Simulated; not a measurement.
# TiCo2: elastic constants, part 2 of 2

This session takes TiCo2 and sets out to read the electric field gradients at the nuclei and get the elastic tensor.

DFT PBE, scalar-relativistic, plane waves, PAW.

## Step 3: Elastic constants, atoms relaxed

The input, input.yaml:

```yaml
crystal:
  lattice:
    - [0.0, 3.3275085235, 3.3275085235]
    - [3.3275085235, 0.0, 3.3275085235]
    - [3.3275085235, 3.3275085235, 0.0]
  atoms:
    - { symbol: Ti, position: [0.5, 0.5, 0.5], spin: -0.26 }
    - { symbol: Ti, position: [0.75, 0.75, 0.75], spin: -0.26 }
    - { symbol: Co, position: [0.125, 0.125, 0.125], spin: 0.66 }
    - { symbol: Co, position: [0.625, 0.125, 0.125], spin: 0.66 }
    - { symbol: Co, position: [0.125, 0.125, 0.625], spin: 0.66 }
    - { symbol: Co, position: [0.125, 0.625, 0.125], spin: 0.66 }
basis:
  ecutwfc: 420
kpoints:
  mp_grid: { grid: [10, 10, 10] }
hamiltonian:
  xc: pbe
scf:
  occupations: { method: gaussian, width: 0.2 }
output:
  forces: true
  stress: true
  eigenvalues: true
  populations: true
magnetization:
  spin_polarized: true
elastic:
  mode: relaxed_ion
  amplitude: 0.005
  stencil: two_point
```

Run with:

```console
dft run input.yaml --threads 2 --pin off --max-ram 7168MiB --backend cpu --events-out ev --progress --plain --runs-dir out
```

Standard output:

```text
Warning: RAYON_NUM_THREADS=2 ignored (pool sized by the plan → 2); use --threads N
Engine: dft, aarch64-unknown-linux-gnu
Pseudopotentials: kind: paw
Pseudopotential: Ti, paw, valence charge 12, recommended cutoff 420 eV (normal), Ti.paw
Pseudopotential: Co, paw, valence charge 17, recommended cutoff 420 eV (normal), Co.paw
Functional definition: PBE
  parameter kappa = 0.804
  parameter beta = 0.06672455060314922
  exchange = pbe_x(kappa = kappa, mu = beta*pi^2/3)
  correlation = pbe_c(beta = beta)
Crystal: 6 atoms, lattice volume = 73.686 Å³
Basis set: ecut = 420 eV, 1459 PW (Γ), exchange–correlation on 64×64×64 points (8 copies of the dense FFT grid, shifted against one another)
Bands: 58, of which v1, the nominal top of the filled ones, is band 46 counted from 1 (45 counted from 0)
Symmetry: 48 space group operations
Space group: Fd-3m (ITA 227), of the structure as read, at distance tolerance 4.2e-5 Å
Magnetic group: BNS 227.128 (UNI 1630), of the structure as read, at distance tolerance 4.2e-5 Å
k-points: 47 of 1000
Non-local potential: Ti, projectors of the file, l = 0: 3, l = 1: 2, l = 2: 3, l = 3: 1
Non-local potential: Co, projectors of the file, l = 0: 3, l = 1: 2, l = 2: 3, l = 3: 1
PAW form: soft (Blöchl's): semilocal exchange-correlation on the pseudo side does not see the compensation charge
PAW one-centre angular grid: Ti, 590 points (default); XC on 64 Gauss nodes
PAW one-centre angular grid: Co, 590 points (default); XC on 64 Gauss nodes
Initial density: superposition of atomic densities (chi_scale 0.1, normalization cell)
Starting moments: Σ|m| = 3.16 μB on 6 of 6 sites
Initial wavefunctions: pseudopotential atomic-orbital guess
Functional: x = pbe(κ = 0.804, μ = 0.2195149727645171), c = pbe(β = 0.06672455060314922)
SCF 1 converged in 15 iterations: F = -25505.885980 eV  dr2 = 1.17e-8
a single point of the input's cell can leave the moments in the input for a lower state (scf.lower_state_search): this run first made a single point of its cell. This run's own SCFs start from the density of the state that the single point found, with the moments in the input. The single point stayed on the moments in the input.
Initial density: read from a saved state, or passed on in memory by an earlier SCF of this step, an earlier step, the calling program or the single point that the run made first
Stability of the state it starts from, as read at its close in the collinear treatment: not read negative (Ritz values of 1 − χ₀K, real part plus size of imaginary part, from 0.15 to 0.26, by its mixing steps under the symmetry group of the SCF that read it); its run was given moments
Starting moments: Σ|m| = 3.16 μB on 6 of 6 sites; this step starts from the density that it was given
iter 1 solved again at ethr=1.20e-8 eV; its pass at ethr=3.10e-3 eV (dr2=1.10e-5 eV) is discarded
SCF iter   1: F=—  HF=-25505.885985 eV  |F-HF|=—  |Δ(HF+E_count)|=         —  Δρ=3.62e-6 (↑3.62e-6 ↓1.94e-6)  dr2=1.39e-9  dr2_m=5.10e-9  M=1.745 μB ∫|m|=3.096 μB  β_m=0.65  ethr=1.20e-8  ⟨swp⟩=4.0  Hψ=34637  notcnv=0
preconditioner: auto → Kerker (q_TF=auto, 1.941 Å⁻¹)  [metal: Δε(μ)=0.006 eV  Ē_g=3.992 eV  σ=0.200 eV  W_gap=0.02  n_scr=14 (ndim 8)  ℏωp=28.7 eV  f_vac=0.000  D(μ)=8.50/eV (n_scr^D=112)]
spin=Collinear: Kerker preconditioning applied to the charge; magnetization (m = ρ↑ − ρ↓) channel mixes plain (no charge-response kernel on spin).
SCF iter   2: F=—  HF=-25505.885980 eV  |F-HF|=—  |Δ(HF+E_count)|=   5.14e-6  Δρ=2.05e-6 (↑4.05e-7 ↓2.05e-6)  dr2=1.96e-9  dr2_m=5.40e-10  M=1.745 μB ∫|m|=3.096 μB  β_m=0.50  ethr=1.51e-12  ⟨swp⟩=2.9  Hψ=11167  notcnv=0
SCF iter   3: F=—  HF=-25505.885980 eV  |F-HF|=—  |Δ(HF+E_count)|=  1.64e-10  Δρ=1.92e-6 (↑1.92e-6 ↓1.12e-6)  dr2=2.72e-10  dr2_m=1.52e-9  M=1.745 μB ∫|m|=3.096 μB  β_m=0.64  ethr=1.51e-12  ⟨swp⟩=2.0  Hψ=9890  notcnv=0
SCF iter   4: F=—  HF=-25505.885980 eV  |F-HF|=—  |Δ(HF+E_count)|=  4.37e-11  Δρ=1.22e-6 (↑1.22e-6 ↓9.45e-7)  dr2=6.92e-11  dr2_m=7.76e-10  M=1.745 μB ∫|m|=3.096 μB  β_m=0.68  ethr=2.96e-13 (applied; sched 1.00e-12)  ⟨swp⟩=2.1  Hψ=8146  notcnv=0
SCF iter   5: F=—  HF=-25505.885980 eV  |F-HF|=—  |Δ(HF+E_count)|=  2.55e-11  Δρ=6.37e-7 (↑6.37e-7 ↓5.15e-7)  dr2=1.03e-10  dr2_m=1.97e-10  M=1.745 μB ∫|m|=3.096 μB  β_m=0.84  ethr=7.52e-14 (applied; sched 1.00e-12)  ⟨swp⟩=2.5  Hψ=9938  notcnv=0
SCF iter   6: F=—  HF=-25505.885980 eV  |F-HF|=—  |Δ(HF+E_count)|=  4.37e-11  Δρ=2.45e-7 (↑2.45e-7 ↓8.09e-8)  dr2=2.92e-11  dr2_m=1.03e-11  M=1.745 μB ∫|m|=3.096 μB  β_m=0.92  ethr=1.12e-13 (applied; sched 1.00e-12)  ⟨swp⟩=2.1  Hψ=7668  notcnv=0
SCF iter   7: F=—  HF=-25505.885980 eV  |F-HF|=—  |Δ(HF+E_count)|=  2.18e-11  Δρ=1.35e-7 (↑1.35e-7 ↓4.94e-8)  dr2=1.65e-11  dr2_m=2.04e-12  M=1.745 μB ∫|m|=3.096 μB  β_m=0.96  ethr=3.17e-14 (applied; sched 1.00e-12)  ⟨swp⟩=2.0  Hψ=7030  notcnv=0
SCF iter   8: F=—  HF=-25505.885980 eV  |F-HF|=—  |Δ(HF+E_count)|=  7.28e-12  Δρ=8.76e-8 (↑8.76e-8 ↓4.81e-8)  dr2=2.26e-12  dr2_m=2.37e-12  M=1.745 μB ∫|m|=3.096 μB  β_m=0.98  ethr=1.79e-14 (applied; sched 1.00e-12)  ⟨swp⟩=2.0  Hψ=8223  notcnv=0
SCF iter   9: F=—  HF=-25505.885980 eV  |F-HF|=—  |Δ(HF+E_count)|=  3.64e-12  Δρ=2.59e-8 (↑2.58e-8 ↓2.59e-8)  dr2=1.63e-13  dr2_m=3.51e-13  M=1.745 μB ∫|m|=3.096 μB  β_m=0.99  ethr=2.46e-15 (applied; sched 1.00e-12)  ⟨swp⟩=2.4  Hψ=10225  notcnv=0
[... 3 lines left out ...]
SCF 2 converged in 12 iterations: F = -25505.885980 eV  dr2 = 7.78e-14
Crystal: 6 atoms, lattice volume = 73.318 Å³
Basis set: ecut = 420 eV, 1451 PW (Γ), exchange–correlation on 64×64×64 points (8 copies of the dense FFT grid, shifted against one another)
Symmetry: 16 space group operations
k-points: 102 of 1000
Initial density: handed on by an earlier stage of this run
Initial wavefunctions: those handed on with the density
[... 2 lines left out ...]
preconditioner: auto → Kerker (q_TF=auto, 2.833 Å⁻¹)  [metal: Δε(μ)=0.001 eV  Ē_g=4.017 eV  σ=0.200 eV  W_gap=0.00  n_scr=26 (ndim 8)  ℏωp=28.8 eV  f_vac=0.000  D(μ)=8.46/eV (n_scr^D=112)]
spin=Collinear: Kerker preconditioning applied to the charge; magnetization (m = ρ↑ − ρ↓) channel mixes plain (no charge-response kernel on spin).
[... 8 lines left out ...]
SCF iter  10: F=—  HF=-25505.884461 eV  |F-HF|=—  |Δ(HF+E_count)|=   6.11e-6  Δρ=1.46e-4 (↑8.75e-5 ↓1.46e-4)  dr2=3.65e-5  dr2_m=6.50e-7  M=1.569 μB ∫|m|=2.775 μB  β_m=0.91  ethr=5.17e-9  ⟨swp⟩=2.0  Hψ=20801  notcnv=0  defer=3  recentre
SCF iter  11: F=—  HF=-25505.884460 eV  |F-HF|=—  |Δ(HF+E_count)|=   1.31e-6  Δρ=3.77e-5 (↑3.22e-5 ↓3.77e-5)  dr2=4.79e-6  dr2_m=1.78e-8  M=1.568 μB ∫|m|=2.771 μB  β_m=0.77  ethr=5.17e-9  ⟨swp⟩=2.1  Hψ=15613  notcnv=0  defer=3
SCF iter  12: F=—  HF=-25505.884460 eV  |F-HF|=—  |Δ(HF+E_count)|=   1.05e-7  Δρ=1.30e-5 (↑1.09e-5 ↓1.30e-5)  dr2=3.97e-7  dr2_m=3.14e-9  M=1.565 μB ∫|m|=2.765 μB  β_m=0.86  ethr=5.17e-9  ⟨swp⟩=2.0  Hψ=13744  notcnv=0  defer=3
SCF iter  13: F=—  HF=-25505.884460 eV  |F-HF|=—  |Δ(HF+E_count)|=   1.34e-8  Δρ=1.69e-6 (↑1.69e-6 ↓1.68e-6)  dr2=6.54e-9  dr2_m=6.24e-10  M=1.564 μB ∫|m|=2.764 μB  β_m=0.93  ethr=4.31e-10  ⟨swp⟩=1.5  Hψ=12257  notcnv=0  defer=3
SCF iter  14: F=—  HF=-25505.884460 eV  |F-HF|=—  |Δ(HF+E_count)|=   1.20e-9  Δρ=1.05e-6 (↑7.31e-7 ↓1.05e-6)  dr2=1.96e-9  dr2_m=4.23e-11  M=1.564 μB ∫|m|=2.764 μB  β_m=0.96  ethr=7.11e-12  ⟨swp⟩=2.0  Hψ=16053  notcnv=0  defer=3
SCF iter  15: F=—  HF=-25505.884460 eV  |F-HF|=—  |Δ(HF+E_count)|=    0.00e0  Δρ=3.67e-7 (↑2.08e-7 ↓3.67e-7)  dr2=2.18e-10  dr2_m=1.29e-11  M=1.564 μB ∫|m|=2.764 μB  β_m=0.98  ethr=2.13e-12  ⟨swp⟩=1.0  Hψ=11397  notcnv=0  defer=3
SCF iter  16: F=—  HF=-25505.884460 eV  |F-HF|=—  |Δ(HF+E_count)|=  2.18e-11  Δρ=1.40e-7 (↑5.93e-8 ↓1.40e-7)  dr2=1.32e-11  dr2_m=2.74e-12  M=1.564 μB ∫|m|=2.764 μB  β_m=0.92  ethr=2.36e-13 (applied; sched 1.00e-12)  ⟨swp⟩=1.3  Hψ=11673  notcnv=0  defer=204
SCF iter  17: F=—  HF=-25505.884460 eV  |F-HF|=—  |Δ(HF+E_count)|=  1.09e-11  Δρ=5.45e-8 (↑5.45e-8 ↓4.96e-8)  dr2=3.58e-12  dr2_m=5.92e-13  M=1.564 μB ∫|m|=2.764 μB  β_m=0.96  ethr=1.44e-14 (applied; sched 1.00e-12)  ⟨swp⟩=2.0  Hψ=17398  notcnv=0  defer=425
SCF iter  18: F=—  HF=-25505.884460 eV  |F-HF|=—  |Δ(HF+E_count)|=  8.73e-10  Δρ=1.99e-8 (↑6.78e-9 ↓1.99e-8)  dr2=3.76e-13  dr2_m=6.65e-14  M=1.564 μB ∫|m|=2.764 μB  β_m=0.91  ethr=3.90e-15 (applied; sched 1.00e-12)  ⟨swp⟩=2.0  Hψ=18266  notcnv=0  defer=425
SCF iter  19: F=-25505.884460 eV  HF=-25505.884460 eV  |F-HF|=0.00e0  |Δ(HF+E_count)|=  7.28e-12  Δρ=3.00e-9 (↑3.00e-9 ↓2.94e-9)  dr2=1.15e-14  dr2_m=2.75e-15  M=1.564 μB ∫|m|=2.764 μB  ethr=1.00e-12  ⟨swp⟩=2.6  Hψ=38330  notcnv=0
SCF 3 converged in 19 iterations: F = -25505.884460 eV  dr2 = 1.15e-14
Step failed. What follows is not a result of the run: it is the report of the last solve that finished, which converged after 19 SCF iterations.
Magnetization: 1.5642 μB (46.7821 up, 45.2179 down)
Absolute magnetization: 2.7641 μB (∫|ρ↑−ρ↓|, with the PAW one-centre terms)
Spin contamination: 0.1815 ħ² per cell (⟨S²⟩ above its minimum at these occupations)
Per-site moments (μB) at R_I (Å): [(-0.2051981564716072, 1.133443801307773), (-0.20519815647160747, 1.1334438013077723), (0.5378546570165375, 0.9681494431374105), (0.537854657016538, 0.9681494431374107), (0.5378546570165378, 0.9681494431374105), (0.5378546570165382, 0.9681494431374105)]
Free energy (F): -25505.884460 eV
Harris-Foulkes:  -25505.884460 eV  (|F-HF|=0.00e0)
Internal energy: -25505.713181 eV  (E = F + TS)
E sigma→0 (E₀):  -25505.798820 eV
Entropy (-TS):   -0.171278 eV (-28.546 meV/atom)
Fermi energy:    17.568860 eV
--- Per-component energies (eV) ---
  E_band       = -1275.293067
  E_kinetic    = 2372.945830
  E_local      = -14189.246225  (includes V_loc(G=0)·N_el)
  E_nonlocal   = 1819.435214
  E_hartree    = 6042.061420
  E_xc         = -836.611144
  E_vxc        = -1072.256529  (∫ρ·V_xc dr)
  E_paw        = -8150.806470  (= ΣΔE_a)
  E_vpaw       = -2290.294674  (= ΣTr[D̂ρ^β])
  E_aug_tail   = 0.000466  (compensation charges beyond the density's cutoff)
  E_ewald      = -12563.492272
  E_smearing   = -0.171278  (= −TS)
  E_closure    = -0.000000  (closes the sum)
  Σ components = -25505.884460   (vs F -25505.884460, Δ=0.00e0)
--- Forces (eV/Å), atoms counted from 1 ---
  atom   1  Ti     0.00000000     0.00000000    -0.00000000
  atom   2  Ti    -0.00000000     0.00000000     0.00000000
  atom   3  Co     0.00000000    -0.00000000     0.00000000
  atom   4  Co     0.00000000    -0.00000000    -0.00000000
  atom   5  Co     0.00000000    -0.00000000     0.00000000
  atom   6  Co     0.00000000    -0.00000000     0.00000000
  max |Σ_I F_I| component: 6.94e-18 eV/Å
--- Stress (GPa, compression-positive) ---
        1.332111      -0.000000       0.000000
       -0.000000       0.499219       0.000000
        0.000000      -0.000000       0.499219
  P = ⅓ Tr σ = 0.7768 GPa (7.768 kbar)
End of that report.
Error: elastic constants: the member of strain η1, δ = -5.0e-3 was refused because its absolute magnetisation does not match that of the unstrained reference solve, so that the two look like different magnetic states. The size of the magnetisation, summed over the cell solved, is 2.764 μB in this solve and 3.096 μB in that one; this solve's free energy minus that one's is +0.00152 eV. A finite difference across two states contains the jump between them, divided by a small number, and is the derivative of neither. If the total moment of the deck's cell is known and should be held, set magnetization.spin_locking.lock_magnetization: hard and magnetization.initial_magnetization to that total, and tighten scf.convergence.dr2_threshold (unset: the batch's own, tighter default). The run's figures are then those at a fixed total moment. This lock does not help an antiferromagnet, a cell whose total may change, or sites that rearrange at one total. If the moment only moved with the step, as it can near a transition or on a soft moment, a smaller elastic.amplitude helps, with that threshold tightened too. See magnetization.spin_locking in the input reference. The run ends with this error and its own result is not written
```

Run time: 83 s. Hardware: 2 threads of Arm Neoverse V2, shared host; peak memory 0.95 GiB.

The run did not end at a result.

## Step 4: Summary of results

What follows sums up all 2 parts.

```
             quantity                  value
largest V_zz, in size  2.64 ×10²¹ V/m² at Co
```

**Reading.** In a metal such response values depend on mesh and smearing, which were not converged here.
